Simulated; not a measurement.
# WN₃H₄ (doublet): geometry optimisation

Aim: relax a generated start of WN₃H₄ (doublet) and see which bonds hold.

Computed with an electronic-structure code, Gaussian basis. Level: UKS PBE0/def2-SVP.

1 further run of the same task is left out (it didn't finish). Runs told in other sessions of the task aren't counted.

## Step 1: The system as given

8 atoms, charge 0, spin multiplicity 2.

Atoms are counted from 1 here; the program's logs count them from 0.

Bond lengths: N1–W2 1.788 Å, N1–H5 1.022 Å, W2–N3 1.789 Å, W2–N4 2.017 Å, N3–H6 1.022 Å, N4–H7 1.025 Å, N4–H8 1.024 Å. Angles: W2–N1–H5 166.2°, N1–W2–N3 111.4°, N1–W2–N4 104.9°, N3–W2–N4 104.9°, W2–N3–H6 165.4°, W2–N4–H7 125.4°, W2–N4–H8 125.2°, H7–N4–H8 107.1°.

The start is a generated structure. Sticks and bond lists go by distance. No spin-orbit coupling is included. Elements past krypton take def2 core potentials.

## Step 2: Relaxation

The input, in.yaml:

```yaml
crystal:
  periodic: [false, false, false]
  atoms:
    - {symbol: N, position_ang: [-1.274280, 0.319280, -1.286130]}
    - {symbol: W, position_ang: [0.136530, 0.153020, -0.200240]}
    - {symbol: N, position_ang: [1.210880, -1.177330, -0.725480]}
    - {symbol: N, position_ang: [-0.634420, -0.464590, 1.558120]}
    - {symbol: H, position_ang: [-1.952550, 0.258580, -2.047970]}
    - {symbol: H, position_ang: [1.673360, -1.931990, -1.235750]}
    - {symbol: H, position_ang: [-0.216600, -1.168500, 2.174540]}
    - {symbol: H, position_ang: [-1.611460, -0.354290, 1.844870]}
basis:
  gaussian: {orbitals: def2-SVP}
magnetization: {spin_polarized: true, initial_magnetization: 1}
hamiltonian: {xc: pbe0}
relax: {f_tol: 0.01, max_steps: 150}
```

On the command line:

```
$ dft run in.yaml --threads 1 --pin off --events-out ev --progress --plain --max-ram 24576MiB --backend cuda --devices 0, --max-vram 18GiB
```

The log of the run:

```text
Functional definition: PBE0
  name "PBE0"
  cite "Adamo & Barone, J. Chem. Phys. 110, 6158 (1999) doi:10.1063/1.478522"
  cite "Perdew, Burke & Ernzerhof, Phys. Rev. Lett. 77, 3865 (1996) doi:10.1103/PhysRevLett.77.3865"
  parent pbe
  parameter a = 0.25
  parameter kappa = 0.804
  parameter beta = 0.06672455060314922
  exchange = (1 - a)*pbe_x(kappa = kappa, mu = beta*pi^2/3) + a*exact_x
  correlation = pbe_c(beta = beta)
1048 factors; integrals over basis functions are off by at most 3.4e-4 eV
mean field evaluation 1: about -6332.3136 eV, gradient 6.9e1 eV
mean field evaluation 2: about -6183.5357 eV, gradient 1.8e2 eV
mean field evaluation 4: about -6351.1997 eV, gradient 1.4e1 eV
mean field evaluation 8: about -6352.0532 eV, gradient 4.1e-1 eV
mean field evaluation 16: about -6352.1254 eV, gradient 5.0e-3 eV
mean field -6352.12539656 eV, -233.4363026985 hartree, gradient 3.6e-5 eV, S^2 0.757470; 0 other end points of the search recorded, 0 dependent functions left out
the calculation of the forces begins
reference -6352.12544155 eV, -233.4363043518 hartree; 20, 19 occupied and 74, 75 virtual orbitals, 1048 factors
relax step   1: F+E_penalty+E_count = -6352.12539656 eV  Δ(F+E_penalty+E_count) = +0.000e0 eV  max|allowed force component| = 4.008e0 eV/Å  Δτ_max = 0.0000 Å  (40 SCF iters, accepted)
these checks for a lower state are left out or cut short: starts, cluster_reference, orbital_swaps, neighbouring_geometries, increment
1048 factors; integrals over basis functions are off by at most 3.5e-4 eV
mean field evaluation 32: about -6352.5804 eV, gradient 1.8e-2 eV
mean field -6352.58038076 eV, -233.4530230593 hartree, gradient 7.3e-5 eV, S^2 0.758060; 0 other end points of the search recorded, 0 dependent functions left out
the calculation of the forces begins
reference -6352.58042583 eV, -233.4530247157 hartree; 20, 19 occupied and 74, 75 virtual orbitals, 1048 factors
relax step   2: F+E_penalty+E_count = -6352.58038076 eV  Δ(F+E_penalty+E_count) = -4.550e-1 eV  max|allowed force component| = 9.041e-1 eV/Å  Δτ_max = 0.1946 Å  (45 SCF iters, accepted)
these checks for a lower state are left out or cut short: starts, cluster_reference, orbital_swaps, neighbouring_geometries, increment
1048 factors; integrals over basis functions are off by at most 3.5e-4 eV
mean field -6352.63132589 eV, -233.4548952585 hartree, gradient 2.5e-5 eV, S^2 0.758934; 0 other end points of the search recorded, 0 dependent functions left out
the calculation of the forces begins
reference -6352.63137087 eV, -233.4548969113 hartree; 20, 19 occupied and 74, 75 virtual orbitals, 1048 factors
relax step   3: F+E_penalty+E_count = -6352.63132589 eV  Δ(F+E_penalty+E_count) = -5.095e-2 eV  max|allowed force component| = 5.035e-1 eV/Å  Δτ_max = 0.0931 Å  (40 SCF iters, accepted)
these checks for a lower state are left out or cut short: starts, cluster_reference, orbital_swaps, neighbouring_geometries, increment
1048 factors; integrals over basis functions are off by at most 4.1e-4 eV
mean field -6352.40453933 eV, -233.4465610060 hartree, gradient 3.5e-5 eV, S^2 0.762335; 0 other end points of the search recorded, 0 dependent functions left out
the calculation of the forces begins
reference -6352.40458422 eV, -233.4465626558 hartree; 20, 19 occupied and 74, 75 virtual orbitals, 1048 factors
relax step   4: F+E_penalty+E_count = -6352.40453933 eV  Δ(F+E_penalty+E_count) = +2.268e-1 eV  max|allowed force component| = 3.305e0 eV/Å  Δτ_max = 0.2000 Å  (46 SCF iters, rejected (line search))
these checks for a lower state are left out or cut short: starts, cluster_reference, orbital_swaps, neighbouring_geometries, increment
1048 factors; integrals over basis functions are off by at most 3.2e-4 eV
mean field -6352.66006370 eV, -233.4559513532 hartree, gradient 2.6e-5 eV, S^2 0.760000; 0 other end points of the search recorded, 0 dependent functions left out
the calculation of the forces begins
reference -6352.66010877 eV, -233.4559530098 hartree; 20, 19 occupied and 74, 75 virtual orbitals, 1048 factors
relax step   5: F+E_penalty+E_count = -6352.66006370 eV  Δ(F+E_penalty+E_count) = -2.874e-2 eV  max|allowed force component| = 3.129e-1 eV/Å  Δτ_max = 0.1000 Å  (40 SCF iters, accepted)
these checks for a lower state are left out or cut short: starts, cluster_reference, orbital_swaps, neighbouring_geometries, increment
1048 factors; integrals over basis functions are off by at most 3.4e-4 eV
mean field -6352.67104722 eV, -233.4563549901 hartree, gradient 7.5e-5 eV, S^2 0.761276; 0 other end points of the search recorded, 0 dependent functions left out
the calculation of the forces begins
reference -6352.67109186 eV, -233.4563566306 hartree; 20, 19 occupied and 74, 75 virtual orbitals, 1048 factors
relax step   6: F+E_penalty+E_count = -6352.67104722 eV  Δ(F+E_penalty+E_count) = -1.098e-2 eV  max|allowed force component| = 1.550e-1 eV/Å  Δτ_max = 0.1000 Å  (41 SCF iters, accepted)
these checks for a lower state are left out or cut short: starts, cluster_reference, orbital_swaps, neighbouring_geometries, increment
1048 factors; integrals over basis functions are off by at most 3.3e-4 eV
mean field evaluation 64: about -6352.5623 eV, gradient 1.4e1 eV
mean field -6352.67419325 eV, -233.4564706048 hartree, gradient 1.6e-5 eV, S^2 0.762177; 0 other end points of the search recorded, 0 dependent functions left out
the calculation of the forces begins
reference -6352.67423762 eV, -233.4564722353 hartree; 20, 19 occupied and 74, 75 virtual orbitals, 1048 factors
relax step   7: F+E_penalty+E_count = -6352.67419325 eV  Δ(F+E_penalty+E_count) = -3.146e-3 eV  max|allowed force component| = 5.270e-2 eV/Å  Δτ_max = 0.0443 Å  (40 SCF iters, accepted)
these checks for a lower state are left out or cut short: starts, cluster_reference, orbital_swaps, neighbouring_geometries, increment
1048 factors; integrals over basis functions are off by at most 3.4e-4 eV
mean field -6352.67429579 eV, -233.4564743729 hartree, gradient 2.0e-5 eV, S^2 0.762103; 0 other end points of the search recorded, 0 dependent functions left out
the calculation of the forces begins
reference -6352.67434014 eV, -233.4564760028 hartree; 20, 19 occupied and 74, 75 virtual orbitals, 1048 factors
relax step   8: F+E_penalty+E_count = -6352.67429579 eV  Δ(F+E_penalty+E_count) = -1.025e-4 eV  max|allowed force component| = 3.293e-2 eV/Å  Δτ_max = 0.0067 Å  (43 SCF iters, accepted)
these checks for a lower state are left out or cut short: starts, cluster_reference, orbital_swaps, neighbouring_geometries, increment
1048 factors; integrals over basis functions are off by at most 3.4e-4 eV
mean field -6352.67421444 eV, -233.4564713833 hartree, gradient 2.0e-5 eV, S^2 0.762091; 0 other end points of the search recorded, 0 dependent functions left out
the calculation of the forces begins
reference -6352.67425878 eV, -233.4564730130 hartree; 20, 19 occupied and 74, 75 virtual orbitals, 1048 factors
relax step   9: F+E_penalty+E_count = -6352.67421444 eV  Δ(F+E_penalty+E_count) = +8.135e-5 eV  max|allowed force component| = 1.374e-2 eV/Å  Δτ_max = 0.0153 Å  (44 SCF iters, rejected (line search))
these checks for a lower state are left out or cut short: starts, cluster_reference, orbital_swaps, neighbouring_geometries, increment
1048 factors; integrals over basis functions are off by at most 3.4e-4 eV
mean field -6352.67432396 eV, -233.4564754084 hartree, gradient 2.0e-5 eV, S^2 0.762076; 0 other end points of the search recorded, 0 dependent functions left out
the calculation of the forces begins
reference -6352.67436831 eV, -233.4564770381 hartree; 20, 19 occupied and 74, 75 virtual orbitals, 1048 factors
relax step  10: F+E_penalty+E_count = -6352.67432396 eV  Δ(F+E_penalty+E_count) = -2.818e-5 eV  max|allowed force component| = 7.591e-3 eV/Å  Δτ_max = 0.0077 Å  (45 SCF iters, accepted)
1048 factors; integrals over basis functions are off by at most 3.4e-4 eV
mean field evaluation 96: about -6346.5968 eV, gradient 3.5e1 eV
mean field -6352.67432396 eV, -233.4564754084 hartree, gradient 2.0e-5 eV, S^2 0.762076; 1 other end points of the search recorded, 0 dependent functions left out
the calculation of the forces begins
reference -6352.67436831 eV, -233.4564770381 hartree; 20, 19 occupied and 74, 75 virtual orbitals, 1048 factors
Total energy: -6352.67436831 eV, -233.4564770381 hartree
Atom 0 at    -1.316409     0.305802    -1.345772 Å, force     0.000070     0.005402    -0.003901 eV/Å
Atom 1 at    -0.102559    -0.243483    -0.194666 Å, force     0.000308    -0.000927     0.001695 eV/Å
Atom 2 at     1.236210    -1.229057    -0.776368 Å, force    -0.003872     0.001143     0.005439 eV/Å
Atom 3 at    -0.678218    -0.498027     1.663788 Å, force     0.002187     0.002126     0.003212 eV/Å
Atom 4 at    -1.817218     0.394042    -2.223947 Å, force    -0.005069    -0.000809    -0.007591 eV/Å
Atom 5 at     1.797951    -1.781886    -1.415750 Å, force     0.003107    -0.001497    -0.000919 eV/Å
Atom 6 at    -0.195701    -1.075999     2.348215 Å, force     0.001328    -0.004438     0.001472 eV/Å
Atom 7 at    -1.592596    -0.237211     2.026460 Å, force     0.001942    -0.001000     0.000592 eV/Å
Dipole moment:    -0.128110    -0.120295     0.238757 e Å
```

It took 17 s on 1 × NVIDIA H100 80GB HBM3 with 1 thread of AMD EPYC 7R13 (Zen 3), shared host; peak host memory 2.7 GiB.

Step by step: (the energy doesn't fall at every step)

```csv
step,energy from step 1 (eV),largest force component (eV/Å)
1,0.0000,4.0079
2,-0.4550,0.9041
3,-0.5059,0.5035
4,-0.2791,3.3050
5,-0.5347,0.3129
6,-0.5457,0.1550
7,-0.5488,0.0527
8,-0.5489,0.0329
9,-0.5488,0.0137
10,-0.5489,0.0076
```

Distances of close pairs at the start and the end, largest changes first:

```csv
bond,before (Å),after (Å),change (Å)
W2–N4,2.017,1.962,-0.055
W2–N3,1.789,1.761,-0.028
N1–W2,1.788,1.761,-0.027
N4–H7,1.025,1.018,-0.007
N1–H5,1.022,1.015,-0.007
N3–H6,1.022,1.015,-0.007
N4–H8,1.024,1.018,-0.007
```

Mulliken charges at the end point, from the report:

```csv
atom,value (e)
N1,-0.42
W2,0.71
N3,-0.42
N4,-0.49
H5,0.14
H6,0.14
H7,0.17
H8,0.17
```

At the end: Bond lengths: N1–W2 1.761 Å, N1–H5 1.015 Å, W2–N3 1.761 Å, W2–N4 1.962 Å, N3–H6 1.015 Å, N4–H7 1.018 Å, N4–H8 1.018 Å. Angles: W2–N1–H5 158.9°, N1–W2–N3 118.9°, N1–W2–N4 117.2°, N3–W2–N4 117.6°, W2–N3–H6 159.0°, W2–N4–H7 124.9°, W2–N4–H8 124.6°, H7–N4–H8 109.4°.

## Step 3: Outcome

| quantity | value |
| --- | --- |
| steps | 10 |
| energy gained | 0.549 eV |
| shift from the start (rms) | 0.241 Å |
| total energy | -6352.6744 eV |
| dipole moment | 1.42 D |
| ⟨S²⟩ | 0.762 |

The bonds of the start are those of the end. W2–N4 went from 2.017 to 1.962 Å. No vibrations were run, so this is a stationary point, not a proven minimum, and this spin need not be the ground state's.
